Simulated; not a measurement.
# CO on a TiAl(101) slab cut from the P4/mmm phase: a probe moved over the surface at fixed height, part 3 of 4

A grid of calculations on CO on a TiAl(101) slab cut from the P4/mmm phase (12 atoms of substrate and one adsorbate in a 2 × 1 cell), to see where the energy is lowest and how it rises around there.

DFT PBE+D3(BJ), scalar-relativistic, plane waves, PAW.

## 9. Grid point (2/4, 3/4) of the map's two axes

The input, input.yaml:

```yaml
crystal:
  lattice:
    - [5.5640821095, 0.0, 0.0]
    - [0.0, 4.8847198225, 0.0]
    - [0.0, 0.0, 23.7242850386]
  atoms:
    - { symbol: Ti, position: [0.0, 0.3243752816, 0.1686036057] }
    - { symbol: Ti, position: [0.5, 0.3243752816, 0.1686036057] }
    - { symbol: Al, position: [0.25, 0.8243752816, 0.1686036057] }
    - { symbol: Al, position: [0.75, 0.8243752816, 0.1686036057] }
    - { symbol: Ti, position: [0.0, 0.6397042922, 0.2654835152] }
    - { symbol: Ti, position: [0.5, 0.6397042922, 0.2654835152] }
    - { symbol: Al, position: [0.25, 0.1422936993, 0.2644467] }
    - { symbol: Al, position: [0.75, 0.1422936993, 0.2644467] }
    - { symbol: Ti, position: [0.0, 0.9635566543, 0.3586694966] }
    - { symbol: Ti, position: [0.5, 0.9635566543, 0.3586694966] }
    - { symbol: Al, position: [0.25, 0.4605914795, 0.3656289336] }
    - { symbol: Al, position: [0.75, 0.4605914795, 0.3656289336] }
    - { symbol: O, position: [0.5, 1.2105914795, 0.5173721787] }
    - { symbol: C, position: [0.5, 1.2105914795, 0.5658457153] }
basis:
  ecutwfc: 420
kpoints:
  mp_grid: { grid: [5, 6, 1] }
hamiltonian:
  xc: pbe
  pseudopotentials: { kind: paw, paw: { folder: soft_1 } }
  dispersion: d3bj
scf:
  occupations: { method: gaussian, width: 0.1 }
output:
  forces: true
  eigenvalues: true
efield:
  axis: 3
  dipole_correction: true
  ramp_width: 0.04
```

Launch:

```
dft run input.yaml --threads 4 --pin off --max-ram 12288MiB --backend cpu --events-out ev --progress --plain --runs-dir out
```

What it wrote:

```text
Warning: RAYON_NUM_THREADS=4 ignored (pool sized by the plan → 4); use --threads N
Engine: dft, aarch64-unknown-linux-gnu
Pseudopotentials: kind: paw
Pseudopotential: Ti, paw, valence charge 12, recommended cutoff 420 eV (normal), <dir>
Pseudopotential: Al, paw, valence charge 3, recommended cutoff 420 eV (normal), <dir>
Pseudopotential: O, paw, valence charge 6, recommended cutoff 420 eV (normal), <dir>
Pseudopotential: C, paw, valence charge 4, recommended cutoff 420 eV (normal), <dir>
Functional definition: PBE
  parameter kappa = 0.804
  parameter beta = 0.06672455060314922
  exchange = pbe_x(kappa = kappa, mu = beta*pi^2/3)
  correlation = pbe_c(beta = beta)
Crystal: 14 atoms, lattice volume = 644.802 Å³
Basis set: ecut = 420 eV, 12625 PW (Γ), exchange–correlation on 80×72×320 points (8 copies of the dense FFT grid, shifted against one another)
Bands: 64, of which v1, the nominal top of the filled ones, is band 50 counted from 1 (49 counted from 0)
Symmetry: 2 space group operations
Space group: Pm (ITA 6), of the structure as read, at distance tolerance 8.6e-5 Å
k-points: 12 of 30 (time reversal used)
Non-local potential: Ti, projectors of the file, l = 0: 3, l = 1: 2, l = 2: 3, l = 3: 1
Non-local potential: Al, projectors of the file, l = 0: 2, l = 1: 2, l = 2: 1
Non-local potential: O, projectors of the file, l = 0: 2, l = 1: 2, l = 2: 1
Non-local potential: C, projectors of the file, l = 0: 2, l = 1: 2, l = 2: 1
PAW form: soft (Blöchl's): semilocal exchange-correlation on the pseudo side does not see the compensation charge
PAW one-centre angular grid: Ti, 590 points (default); XC on 64 Gauss nodes
PAW one-centre angular grid: Al, 110 points (default); XC on 64 Gauss nodes
PAW one-centre angular grid: O, 110 points (default); XC on 64 Gauss nodes
PAW one-centre angular grid: C, 110 points (default); XC on 64 Gauss nodes
Initial wavefunctions: pseudopotential atomic-orbital guess
Functional: x = pbe(κ = 0.804, μ = 0.2195149727645171), c = pbe(β = 0.06672455060314922)
SCF iter   1: F=—  HF=-19049.876056 eV  |F-HF|=—  |Δ(HF+E_count)|=         —  Δρ=4.25e-2  dr2=5.67e1  ethr=3.10e-3  p=0.000 e·Å  D=7.80e-7 V/Å  ΔV_dip=-0.00 eV  dr2_dipole=5.49e-2  V_vac-E_F(+/−)=7.80/7.80 eV  ⟨swp⟩=8.0  Hψ=3903  notcnv=0
efield: sawtooth ramp at fractional position 0.8472 (placed from the atoms, in the widest stretch of the axis that holds none; the zero of the levels goes with the place), width 0.0400; the density the first Hamiltonian is built on has a dipole p = 0.000 e·Å; the dipole correction subtracts the counter field D = 7.80e-7 V/Å, which shifts the + side's vacuum level by -0.00 eV against the − side's; the planar-averaged density in the ramp window peaks in size at 1.0e-6 e/Å³
preconditioner: auto → LDOS  [metal: Δε(μ)=0.021 eV  Ē_g=4.469 eV  σ=0.100 eV  W_gap=0.12  n_scr=90 (ndim 8)  ℏωp=10.3 eV  f_vac=0.535  D(μ)=8.68/eV (n_scr^D=42)  β→1.0]
SCF iter   2: F=—  HF=-19048.040857 eV  |F-HF|=—  |Δ(HF+E_count)|=    1.84e0  Δρ=5.76e-2  dr2=6.43e1  ethr=3.10e-3  p=0.136 e·Å  D=3.82e-2 V/Å  ΔV_dip=-0.91 eV  dr2_dipole=4.14e-2  V_vac-E_F(+/−)=2.04/2.95 eV  ⟨swp⟩=6.2  Hψ=2178  notcnv=0  defer=57
SCF iter   3: F=—  HF=-19043.022600 eV  |F-HF|=—  |Δ(HF+E_count)|=    5.02e0  Δρ=1.68e-2  dr2=2.14e0  ethr=3.10e-3  p=-0.104 e·Å  D=-2.91e-2 V/Å  ΔV_dip=0.69 eV  dr2_dipole=3.77e-5  V_vac-E_F(+/−)=5.52/4.83 eV  ⟨swp⟩=4.1  Hψ=1986  notcnv=0  defer=62
SCF iter   4: F=—  HF=-19042.741218 eV  |F-HF|=—  |Δ(HF+E_count)|=   2.81e-1  Δρ=5.71e-3  dr2=4.67e-1  ethr=2.14e-3  p=-0.016 e·Å  D=-4.51e-3 V/Å  ΔV_dip=0.11 eV  dr2_dipole=1.77e-2  V_vac-E_F(+/−)=4.85/4.75 eV  ⟨swp⟩=3.2  Hψ=1406  notcnv=0  defer=58
SCF iter   5: F=—  HF=-19042.716771 eV  |F-HF|=—  |Δ(HF+E_count)|=   2.44e-2  Δρ=3.24e-3  dr2=1.64e-1  ethr=4.67e-4  p=-0.041 e·Å  D=-1.14e-2 V/Å  ΔV_dip=0.27 eV  dr2_dipole=6.61e-4  V_vac-E_F(+/−)=4.52/4.25 eV  ⟨swp⟩=2.0  Hψ=1233  notcnv=0  defer=58
SCF iter   6: F=—  HF=-19042.718147 eV  |F-HF|=—  |Δ(HF+E_count)|=   1.38e-3  Δρ=1.45e-3  dr2=3.14e-2  ethr=1.64e-4  p=-0.036 e·Å  D=-1.01e-2 V/Å  ΔV_dip=0.24 eV  dr2_dipole=1.90e-4  V_vac-E_F(+/−)=4.46/4.22 eV  ⟨swp⟩=2.0  Hψ=807  notcnv=0  defer=58
SCF iter   7: F=—  HF=-19042.721686 eV  |F-HF|=—  |Δ(HF+E_count)|=   3.54e-3  Δρ=5.02e-4  dr2=3.01e-3  ethr=3.14e-5  p=-0.039 e·Å  D=-1.09e-2 V/Å  ΔV_dip=0.26 eV  dr2_dipole=2.21e-4  V_vac-E_F(+/−)=4.45/4.19 eV  ⟨swp⟩=2.0  Hψ=981  notcnv=0  defer=58
SCF iter   8: F=—  HF=-19042.722683 eV  |F-HF|=—  |Δ(HF+E_count)|=   9.97e-4  Δρ=1.56e-4  dr2=2.22e-4  ethr=3.01e-6  p=-0.039 e·Å  D=-1.09e-2 V/Å  ΔV_dip=0.26 eV  dr2_dipole=4.38e-7  V_vac-E_F(+/−)=4.44/4.18 eV  ⟨swp⟩=2.2  Hψ=1046  notcnv=0  defer=58
SCF iter   9: F=—  HF=-19042.722780 eV  |F-HF|=—  |Δ(HF+E_count)|=   9.63e-5  Δρ=4.54e-5  dr2=8.71e-6  ethr=2.22e-7  p=-0.039 e·Å  D=-1.09e-2 V/Å  ΔV_dip=0.26 eV  dr2_dipole=7.51e-8  V_vac-E_F(+/−)=4.44/4.18 eV  ⟨swp⟩=2.0  Hψ=1036  notcnv=0  defer=58
SCF iter  10: F=—  HF=-19042.722485 eV  |F-HF|=—  |Δ(HF+E_count)|=   2.95e-4  Δρ=1.62e-5  dr2=1.66e-6  ethr=8.71e-9  p=-0.038 e·Å  D=-1.08e-2 V/Å  ΔV_dip=0.26 eV  dr2_dipole=1.21e-8  V_vac-E_F(+/−)=4.44/4.18 eV  ⟨swp⟩=3.1  Hψ=1352  notcnv=0  defer=58
SCF iter  11: F=—  HF=-19042.722488 eV  |F-HF|=—  |Δ(HF+E_count)|=   2.75e-6  Δρ=5.78e-6  dr2=1.62e-7  ethr=1.66e-9  p=-0.038 e·Å  D=-1.08e-2 V/Å  ΔV_dip=0.26 eV  dr2_dipole=9.76e-9  V_vac-E_F(+/−)=4.44/4.18 eV  ⟨swp⟩=2.4  Hψ=1291  notcnv=0  defer=58
SCF iter  12: F=-19042.722488 eV  HF=-19042.722488 eV  |F-HF|=8.73e-8  |Δ(HF+E_count)|=   5.13e-7  Δρ=2.65e-6  dr2=4.54e-8  ethr=1.00e-10  p=-0.038 e·Å  D=-1.08e-2 V/Å  ΔV_dip=0.26 eV  dr2_dipole=1.21e-9  V_vac-E_F(+/−)=4.43/4.18 eV  ⟨swp⟩=28.3  Hψ=4745  notcnv=0
the search or the solves at the SCF's close seem to have found levels that the self-consistency loop had missed (the run counts 1). By its estimate they hold under 1e-12 electrons; where the run keeps them, the occupations were computed again with them
SCF 1 converged in 12 iterations: F = -19042.722488 eV  dr2 = 4.54e-8
SCF converged after 12 iterations
Free energy (F): -19042.722488 eV
Harris-Foulkes:  -19042.722488 eV  (|F-HF|=8.73e-8)
Internal energy: -19042.651478 eV  (E = F + TS)
E sigma→0 (E₀):  -19042.686983 eV
Entropy (-TS):   -0.071010 eV (-5.072 meV/atom)
Fermi energy:    0.716492 eV
Dipole field:    D = -0.010786 V/Å  (p = -0.038434 e·Å, saw-weighted, corrected)
Work function:   Φ+ = 4.4353 eV   Φ− = 4.1794 eV
Levels:          The Fermi level and band energies are counted from a zero that moves with the ramp; work functions are not
--- Per-component energies (eV) ---
  E_band       = -2009.228531
  E_kinetic    = 2065.017135
  E_local      = -60974.348807  (includes V_loc(G=0)·N_el)
  E_nonlocal   = 509.855460
  E_hartree    = 29347.585951
  E_xc         = -1033.543732
  E_vxc        = -1185.572307  (∫ρ·V_xc dr)
  E_paw        = -9334.598679  (= ΣΔE_a)
  E_vpaw       = -1117.430900  (= ΣTr[D̂ρ^β])
  E_aug_tail   = 0.000295  (compensation charges beyond the density's cutoff)
  E_efield     = 0.000207  (sawtooth field / dipole correction)
  E_vefield    = -1.928101  (∫n·V_field dr)
  E_ewald      = 20381.488794
  E_disp       = -4.108102  (pairwise vdW)
  E_smearing   = -0.071010  (= −TS)
  E_closure    = -0.000000  (closes the sum)
  Σ components = -19042.722488   (vs F -19042.722488, Δ=0.00e0)
--- Forces (eV/Å), atoms counted from 1 ---
  atom   1  Ti    -0.00000000    -0.01631886     0.30711683
  atom   2  Ti    -0.00000000    -0.01481778     0.31206728
  atom   3  Al    -0.00004451     0.01235256    -0.30573552
  atom   4  Al     0.00004451     0.01235256    -0.30573552
  atom   5  Ti     0.00000000    -0.00426500     0.00261545
  atom   6  Ti     0.00000000    -0.01010317    -0.00397892
  atom   7  Al    -0.00017159     0.00057537     0.00335530
  atom   8  Al     0.00017159     0.00057537     0.00335530
  atom   9  Ti     0.00000000     0.00368163    -0.00839469
  atom  10  Ti     0.00000000     0.01503564     0.02429085
  atom  11  Al    -0.00745505     0.01075128    -0.00710163
  atom  12  Al     0.00745505     0.01075128    -0.00710163
  atom  13  O     -0.00000000    -0.02757673     1.51370558
  atom  14  C      0.00000000     0.00701319    -1.52834425
  max |Σ_I F_I| component: 1.14e-4 eV/Å
--- Band table (eV; the first three rows and the last of 12) ---
  k-point 0: bands = ["-56.1085", "-56.0419", "-56.0255", "-55.9586", "-55.6874", "-55.6195", "-32.5638", "-32.5010", "-32.4836", "-32.4706", "-32.4300", "-32.4066", "-32.4043", "-32.3392", "-32.3167", "-32.2526", "-32.1636", "-32.1052", "-32.0391", "-31.9617", "-31.9065", "-31.8560", "-31.8003", "-31.6340", "-24.1763", "-9.3071", "-7.8689", "-6.8037", "-6.7896", "-6.3249", "-4.7175", "-4.2395", "-3.5438", "-3.3249", "-2.6256", "-1.9912", "-1.6264", "-1.5371", "-1.5273", "-1.4809", "-1.2260", "-1.0358", "-0.9432", "-0.8904", "-0.4020", "-0.1606", "0.0532", "0.1721", "0.3398", "0.4644", "0.6551", "0.7663", "0.8761", "1.6257", "1.7867", "1.9645", "2.2404", "2.3045", "2.3939", "2.6717", "2.6725", "2.7102", "2.7773", "2.8173"]
  k-point 1: bands = ["-56.1085", "-56.0419", "-56.0255", "-55.9586", "-55.6874", "-55.6195", "-32.5640", "-32.5011", "-32.4835", "-32.4708", "-32.4299", "-32.4067", "-32.4050", "-32.3396", "-32.3173", "-32.2528", "-32.1636", "-32.1051", "-32.0388", "-31.9617", "-31.9065", "-31.8559", "-31.8003", "-31.6340", "-24.1761", "-9.3057", "-7.6999", "-6.8024", "-6.8020", "-6.1957", "-4.6779", "-4.2268", "-3.6230", "-3.1476", "-2.6682", "-2.6053", "-1.9443", "-1.8534", "-1.8324", "-1.3268", "-0.9751", "-0.8963", "-0.6997", "-0.6006", "-0.1823", "-0.0675", "0.0009", "0.1912", "0.3473", "0.3910", "0.6768", "0.7977", "1.0260", "1.4611", "1.6740", "1.8665", "2.0903", "2.2508", "2.2764", "2.6178", "2.6626", "2.7062", "2.7211", "2.8518"]
  k-point 2: bands = ["-56.1084", "-56.0419", "-56.0254", "-55.9586", "-55.6874", "-55.6195", "-32.5646", "-32.5014", "-32.4832", "-32.4710", "-32.4296", "-32.4069", "-32.4066", "-32.3404", "-32.3185", "-32.2533", "-32.1636", "-32.1048", "-32.0384", "-31.9617", "-31.9065", "-31.8558", "-31.8001", "-31.6341", "-24.1758", "-9.3029", "-7.2388", "-6.8265", "-6.7999", "-5.9745", "-4.7268", "-4.2023", "-3.7654", "-3.3417", "-2.7278", "-2.6718", "-2.6308", "-2.2164", "-1.6120", "-1.4170", "-0.8871", "-0.8736", "-0.7067", "-0.2362", "-0.1261", "0.0436", "0.1720", "0.4015", "0.4468", "0.5922", "0.7798", "1.0175", "1.2176", "1.3049", "1.3301", "1.6692", "1.7584", "1.7709", "1.8899", "2.3487", "2.5430", "2.6051", "2.6423", "2.7294"]
  k-point 11: bands = ["-56.0856", "-56.0650", "-56.0024", "-55.9818", "-55.6641", "-55.6431", "-32.5431", "-32.5235", "-32.4490", "-32.4292", "-32.3846", "-32.3640", "-32.3064", "-32.2966", "-32.2764", "-32.2523", "-32.1454", "-32.0908", "-32.0818", "-32.0612", "-31.9843", "-31.8365", "-31.8207", "-31.8193", "-24.1755", "-9.3004", "-6.8369", "-6.8109", "-6.1908", "-5.4440", "-5.4004", "-4.5890", "-4.1778", "-4.0491", "-3.4031", "-3.0199", "-2.1382", "-1.7297", "-1.3003", "-0.9218", "-0.5940", "-0.4270", "-0.2533", "-0.0386", "-0.0041", "0.1076", "0.4045", "0.5216", "0.6894", "0.7904", "0.8338", "0.9289", "0.9621", "1.1557", "1.2475", "1.2879", "1.4369", "1.5306", "1.5851", "1.7877", "1.8723", "2.0850", "2.2814", "2.4878"]
```

Wall time 20 s (4 threads of Arm Neoverse V2, shared host); peak memory 1.4 GiB.

From the log: work function 4.44 eV (top face), 4.18 eV (bottom face); dipole along +c -0.038 e·Å per cell.

## 10. Point (1/4, 1/4) of the map's two axes

input.yaml, as its differences from that of step 9:

```diff
@@ -18,4 +18,4 @@
     - { symbol: Al, position: [0.75, 0.4605914795, 0.3656289336] }
-    - { symbol: O, position: [0.5, 1.2105914795, 0.5173721787] }
-    - { symbol: C, position: [0.5, 1.2105914795, 0.5658457153] }
+    - { symbol: O, position: [0.375, 0.7105914795, 0.5173721787] }
+    - { symbol: C, position: [0.375, 0.7105914795, 0.5658457153] }
 basis:
```

Launch:

```
dft run input.yaml --threads 4 --pin off --max-ram 12288MiB --backend cpu --events-out ev --progress --plain --runs-dir out
```

What it wrote, shortened:

```text
[...]
SCF converged after 12 iterations
Free energy (F): -19042.722886 eV
[...]
E sigma→0 (E₀):  -19042.687370 eV
Entropy (-TS):   -0.071033 eV (-5.074 meV/atom)
Fermi energy:    0.726020 eV
Dipole field:    D = -0.009617 V/Å  (p = -0.034270 e·Å, saw-weighted, corrected)
Work function:   Φ+ = 4.4097 eV   Φ− = 4.1816 eV
[...]
  atom   2  Ti    -0.00042327    -0.01342929     0.31148782
  atom   3  Al     0.00037578     0.01083627    -0.30874141
  atom   4  Al    -0.00028343     0.01013846    -0.30819057
  atom   5  Ti    -0.00088703    -0.00476889     0.00239722
  atom   6  Ti    -0.00008368    -0.01035690     0.00344843
  atom   7  Al     0.00062514    -0.00000367     0.00621252
  atom   8  Al    -0.00041954    -0.00158052     0.00443578
[...]
--- Band table (eV; the first three rows and the last of 16) ---
[...]
```

Wall time 27 s (4 threads of Arm Neoverse V2, shared host); peak memory 1.5 GiB.

Read from this run: work function 4.41 eV (top face), 4.18 eV (bottom face); dipole along +c -0.034 e·Å per cell.

(Continued in part 4 of 4.)
